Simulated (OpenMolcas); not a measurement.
# Tc³⁺ among point charges: CASSCF and CASPT2 levels and susceptibility, part 2 of 2

Aim: the splitting of the states of Tc³⁺ in the field of 6 point charges, its lowest levels with spin-orbit coupling and its magnetic susceptibility.

OpenMolcas 26.06; ANO-RCC-VDZP, DKH2, active space 4 electrons in 5 orbitals (4d), orbitals: per spin and parity. Surroundings: 6 point charges of -1 e arranged as a tetragonal octahedron (D4h), 2.16 Å from the ion, with the axial distance 2.549 Å.

**7. CASPT2: IPEA 0.25, imaginary shift 0.1 (closed shells correlated: 4s 4p)**

File a.inp:

```
>>> COPY JOB001 $Project.JobIph
&CASPT2
Multistate=5 1 2 3 4 5
NoMult
Frozen=8 6
IPEA=0.25
Imaginary=0.1
MaxIter=60
WThr=0.0 0.3 0.05
PrWF=0.5
NoMix
>>> COPY JOB002 $Project.JobIph
&CASPT2
Multistate=45 1 2 3 4 5 6 7 8 9 10 11 12 13 14 15 16 17 18 19 20 21 22
23 24 25 26 27 28 29 30 31 32 33 34 35 36 37 38 39 40 41 42 43 44 45
NoMult
Frozen=8 6
IPEA=0.25
Imaginary=0.1
MaxIter=60
WThr=0.0 0.3 0.05
PrWF=0.5
NoMix
>>> COPY JOB003 $Project.JobIph
&CASPT2
Multistate=50 1 2 3 4 5 6 7 8 9 10 11 12 13 14 15 16 17 18 19 20 21 22
23 24 25 26 27 28 29 30 31 32 33 34 35 36 37 38 39 40 41 42 43 44 45 46
47 48 49 50
NoMult
Frozen=8 6
IPEA=0.25
Imaginary=0.1
MaxIter=60
WThr=0.0 0.3 0.05
PrWF=0.5
NoMix
```

On the command line:

```bash
> OMP_NUM_THREADS=1 MOLCAS_MEM=1689 MOLCAS_PROJECT=a pymolcas a.inp > a.log
```

Log:

```text
Orbital specifications:
      -----------------------

      Symmetry species                           1   2
                                                ag  au
      Frozen orbitals                            8   6
      Inactive orbitals                          1   3
      Active orbitals                            5   0
      Secondary orbitals                         7  13
      Deleted orbitals                           0   0
      Number of basis functions                 21  22
Type of calculation                        SS-CASPT2
      Fock operator                              state-specific
      IPEA shift                                 0.25
      Real shift                                 0.00
      Imaginary shift                            0.10
      The input orbitals will be transformed to quasi-canonical
Reference energy:       -4284.8969429684
      E2 (Non-variational):      -0.2129954368
      Shift correction:          -0.0001196947
      E2 (Variational):          -0.2131151315
      Total energy:           -4285.1100580999
      Residual norm:              0.0000001273
      Reference weight:           0.95370
      Contributions to the CASPT2 correlation energy
      Active & Virtual Only:         -0.0304435554
      One Inactive Excited:          -0.1044754913
      Two Inactive Excited:          -0.0780763901
Reference energy:       -4284.8793228143
      E2 (Non-variational):      -0.2122128116
      Shift correction:          -0.0001177148
      E2 (Variational):          -0.2123305264
      Total energy:           -4285.0916533407
      Residual norm:              0.0000001467
      Reference weight:           0.95401
      Contributions to the CASPT2 correlation energy
      Active & Virtual Only:         -0.0301404771
      One Inactive Excited:          -0.1043404096
      Two Inactive Excited:          -0.0777319249
::    CASPT2 Root  1     Total energy:  -4285.11005810
::    CASPT2 Root  2     Total energy:  -4285.09165334
::    CASPT2 Root  3     Total energy:  -4285.09036843
::    CASPT2 Root  4     Total energy:  -4285.08202786
::    CASPT2 Root  5     Total energy:  -4285.08202786
Orbital specifications:
      -----------------------

      Symmetry species                           1   2
                                                ag  au
      Frozen orbitals                            8   6
      Inactive orbitals                          1   3
      Active orbitals                            5   0
      Secondary orbitals                         7  13
      Deleted orbitals                           0   0
      Number of basis functions                 21  22
Type of calculation                        SS-CASPT2
      Fock operator                              state-specific
      IPEA shift                                 0.25
      Real shift                                 0.00
      Imaginary shift                            0.10
      The input orbitals will be transformed to quasi-canonical
Reference energy:       -4284.8178473153
      E2 (Non-variational):      -0.2163433531
      Shift correction:          -0.0001341778
      E2 (Variational):          -0.2164775309
      Total energy:           -4285.0343248462
      Residual norm:              0.0000000696
      Reference weight:           0.95243
      Contributions to the CASPT2 correlation energy
      Active & Virtual Only:         -0.0309130483
      One Inactive Excited:          -0.1080566239
      Two Inactive Excited:          -0.0773736810
Reference energy:       -4284.8178473153
      E2 (Non-variational):      -0.2163433604
      Shift correction:          -0.0001341779
      E2 (Variational):          -0.2164775382
      Total energy:           -4285.0343248535
      Residual norm:              0.0000000696
      Reference weight:           0.95243
      Contributions to the CASPT2 correlation energy
      Active & Virtual Only:         -0.0309130555
      One Inactive Excited:          -0.1080566239
      Two Inactive Excited:          -0.0773736810
::    CASPT2 Root  1     Total energy:  -4285.03432485
::    CASPT2 Root  2     Total energy:  -4285.03432485
::    CASPT2 Root  3     Total energy:  -4285.03169513
::    CASPT2 Root  4     Total energy:  -4285.03037541
::    CASPT2 Root  5     Total energy:  -4285.02508247
::    CASPT2 Root  6     Total energy:  -4285.02309651
::    CASPT2 Root  7     Total energy:  -4285.02309651
::    CASPT2 Root  8     Total energy:  -4285.02474907
::    CASPT2 Root  9     Total energy:  -4285.02185984
::    CASPT2 Root 10     Total energy:  -4285.02185984
::    CASPT2 Root 11     Total energy:  -4285.01725651
::    CASPT2 Root 12     Total energy:  -4285.01960454
::    CASPT2 Root 13     Total energy:  -4285.01302009
::    CASPT2 Root 14     Total energy:  -4285.00947700
::    CASPT2 Root 15     Total energy:  -4285.00947700
::    CASPT2 Root 16     Total energy:  -4285.01300798
::    CASPT2 Root 17     Total energy:  -4285.00932232
::    CASPT2 Root 18     Total energy:  -4285.00404341
::    CASPT2 Root 19     Total energy:  -4285.00404341
::    CASPT2 Root 20     Total energy:  -4285.00532110
::    CASPT2 Root 21     Total energy:  -4285.00532111
::    CASPT2 Root 22     Total energy:  -4285.00513520
::    CASPT2 Root 23     Total energy:  -4285.00178943
::    CASPT2 Root 24     Total energy:  -4284.99724698
::    CASPT2 Root 25     Total energy:  -4284.99571703
::    CASPT2 Root 26     Total energy:  -4284.99571703
::    CASPT2 Root 27     Total energy:  -4284.99201127
::    CASPT2 Root 28     Total energy:  -4284.99302222
::    CASPT2 Root 29     Total energy:  -4284.98652248
::    CASPT2 Root 30     Total energy:  -4284.98652247
Orbital specifications:
      -----------------------

      Symmetry species                           1   2
                                                ag  au
      Frozen orbitals                            8   6
      Inactive orbitals                          1   3
      Active orbitals                            5   0
      Secondary orbitals                         7  13
      Deleted orbitals                           0   0
      Number of basis functions                 21  22
Type of calculation                        SS-CASPT2
      Fock operator                              state-specific
      IPEA shift                                 0.25
      Real shift                                 0.00
      Imaginary shift                            0.10
      The input orbitals will be transformed to quasi-canonical
Reference energy:       -4284.7795758118
      E2 (Non-variational):      -0.2189292680
      Shift correction:          -0.0001360134
      E2 (Variational):          -0.2190652814
      Total energy:           -4284.9986410932
      Residual norm:              0.0000000374
      Reference weight:           0.95124
      Contributions to the CASPT2 correlation energy
      Active & Virtual Only:         -0.0286087252
      One Inactive Excited:          -0.1162721120
      Two Inactive Excited:          -0.0740484309
Reference energy:       -4284.7793710606
      E2 (Non-variational):      -0.2197199330
      Shift correction:          -0.0001339951
      E2 (Variational):          -0.2198539281
      Total energy:           -4284.9992249887
      Residual norm:              0.0000000371
      Reference weight:           0.95127
      Contributions to the CASPT2 correlation energy
      Active & Virtual Only:         -0.0295949543
      One Inactive Excited:          -0.1146465471
      Two Inactive Excited:          -0.0754784317
::    CASPT2 Root  1     Total energy:  -4284.99864109
::    CASPT2 Root  2     Total energy:  -4284.99922499
::    CASPT2 Root  3     Total energy:  -4284.99922499
::    CASPT2 Root  4     Total energy:  -4284.99670219
::    CASPT2 Root  5     Total energy:  -4284.99294700
::    CASPT2 Root  6     Total energy:  -4284.99203917
::    CASPT2 Root  7     Total energy:  -4284.99203917
::    CASPT2 Root  8     Total energy:  -4284.99115329
::    CASPT2 Root  9     Total energy:  -4284.98884163
::    CASPT2 Root 10     Total energy:  -4284.98218354
::    CASPT2 Root 11     Total energy:  -4284.98412523
::    CASPT2 Root 12     Total energy:  -4284.98412523
::    CASPT2 Root 13     Total energy:  -4284.98127751
::    CASPT2 Root 14     Total energy:  -4284.97632552
::    CASPT2 Root 15     Total energy:  -4284.97417097
::    CASPT2 Root 16     Total energy:  -4284.97127641
::    CASPT2 Root 17     Total energy:  -4284.97127641
::    CASPT2 Root 18     Total energy:  -4284.97385525
::    CASPT2 Root 19     Total energy:  -4284.97389964
::    CASPT2 Root 20     Total energy:  -4284.95948624
::    CASPT2 Root 21     Total energy:  -4284.95870372
::    CASPT2 Root 22     Total energy:  -4284.95870372
::    CASPT2 Root 23     Total energy:  -4284.96058918
::    CASPT2 Root 24     Total energy:  -4284.95791054
::    CASPT2 Root 25     Total energy:  -4284.95086342
::    CASPT2 Root 26     Total energy:  -4284.95086340
::    CASPT2 Root 27     Total energy:  -4284.94578057
::    CASPT2 Root 28     Total energy:  -4284.95081478
::    CASPT2 Root 29     Total energy:  -4284.94477688
::    CASPT2 Root 30     Total energy:  -4284.94273418
```

This run: 6.1 s of run time, 1 thread, shared host.

SS-CASPT2: lowest energy less the reference's lowest, -0.2131 hartree; reference weights 0.938 to 0.954.

Spin-free states, with their symmetry labels:

| state | degeneracy | E (cm-1) | free-ion L (%) |
| --- | --- | --- | --- |
| 5B1 | 1 | 0 | D (100) |
| 5B2 | 1 | 4039 | D (100) |
| 5A1 | 1 | 4321 | D (100) |
| 5E | 2 | 6152 | D (100) |
| 3E | 2 | 16622 | H (66) |
| 3A2 | 1 | 17199 | H (80) |
| 3B1 | 1 | 17488 | H (86) |
| 3A1 | 1 | 18650 | H (82) |
| 3A2 | 1 | 18723 | P (53) |
| 3E | 2 | 19086 | H (60) |
| 3E | 2 | 19357 | H (50) |
| 3B1 | 1 | 19852 | F (83) |
| 3B2 | 1 | 20368 | H (84) |
| 3A2 | 1 | 21297 | H (60) |
| 3B2 | 1 | 21300 | F (68) |
| 3E | 2 | 22075 | H (51) |
| 3A1 | 1 | 22109 | G (80) |
| 3E | 2 | 22987 | G (68) |
| 3B1 | 1 | 23028 | G (71) |
| 3E | 2 | 23268 | F (54) |
| 3A1 | 1 | 23762 | G (99) |
| 1E | 2 | 24325 | I (76) |
| 1A1 | 1 | 24453 | I (90) |
| 3A2 | 1 | 24759 | P (35) |

With spin-orbit coupling:

```csv
E (cm-1),Degeneracy,Label,2S+1,g
0,1,A1,5,
11,1,A2,5,
230,2,E,5,0.00 0.00 2.95
310,1,B1,5,
3990,1,A1,5,
4070,2,E,5,0.00 0.00 1.89
4170,1,B2,5,
4400,2,E,5,0.00 0.00 2.84
4520,1,B1,5,
4530,1,A2,5,
4590,1,A1,5,
4600,1,B2,5,
6150,2,E,5,0.00 0.00 5.43
6320,1,A2,5,
6750,1,A1,5,
6820,2,E,5,0.00 0.00 2.22
6900,1,B1,5,
6960,1,B2,5,
7020,2,E,5,0.00 0.00 9.74
15950,1,A1,3,
16620,2,E,3,0.00 0.00 2.38
16660,1,A2,3,
16690,1,B2,3,
16860,1,B1,3,
```

Powder χT (cm³ K/mol): 0.30 at 2 K, 0.70 at 5 K, 1.02 at 10 K, 1.22 at 20 K, 1.44 at 50 K, 1.71 at 100 K, 1.91 at 150 K, 2.05 at 200 K, 2.14 at 250 K, 2.20 at 300 K.

**8. The methods side by side**

A. CASSCF
B. SS-CASPT2, IPEA 0.25, imaginary shift 0.1 (closed shells correlated: 4s 4p)

| method | ground state | first state of that spin (cm-1) | first gap with spin-orbit (cm-1) | χT at 300 K |
| --- | --- | --- | --- | --- |
| A | 5B1 | 5B2 3867 | 9.7 | 2.18 |
| B | 5B1 | 5B2 4039 | 11.0 | 2.20 |

**9. Outcome**

What follows sums up all 2 parts.

| quantity | value |
| --- | --- |
| method | SS-CASPT2, IPEA 0.25, imaginary shift 0.1 (closed shells correlated: 4s 4p) |
| spin-free ground state | 5B1, 1-fold in its orbital part |
| first state of the same spin within the active space | 5B2 at 4040 cm⁻¹ |
| lowest level | 1-fold A1 |
| next level | 11.0 cm⁻¹ |
| χT at 300 K | 2.20 cm³ K/mol |
| effective moment at 300 K | 4.20 μB |

Cost by method:

```csv
method,time of its own steps,time with the reference
A. CASSCF,24 s,24 s
"B. SS-CASPT2, IPEA 0.25, imaginary shift 0.1, +4s 4p",6.1 s,30 s
```

Times are of one thread on a shared host.

What this shows: The spin-free ground state (5B1) comes to 100 % from free-ion D terms and keeps the highest spin of the shell. χT at 300 K is 2.20, against 3.01 cm³ K/mol for the spin alone, so spin-orbit coupling lowers it. An active space of the d shell alone favours high spin; real ions in strong fields can be low spin. The field of point charges can differ much from that of real complexes. With metal d orbitals alone active, the gaps between spin states are rough; where two lie within a few thousand cm-1, their order is open. Point charges carry no covalency, so the field is a model and not that of real ligands.

Cost: of two timed runs behind this, the shorter needed 6.1 s of wall time and the longer 24 s, on one thread (processor not recorded).
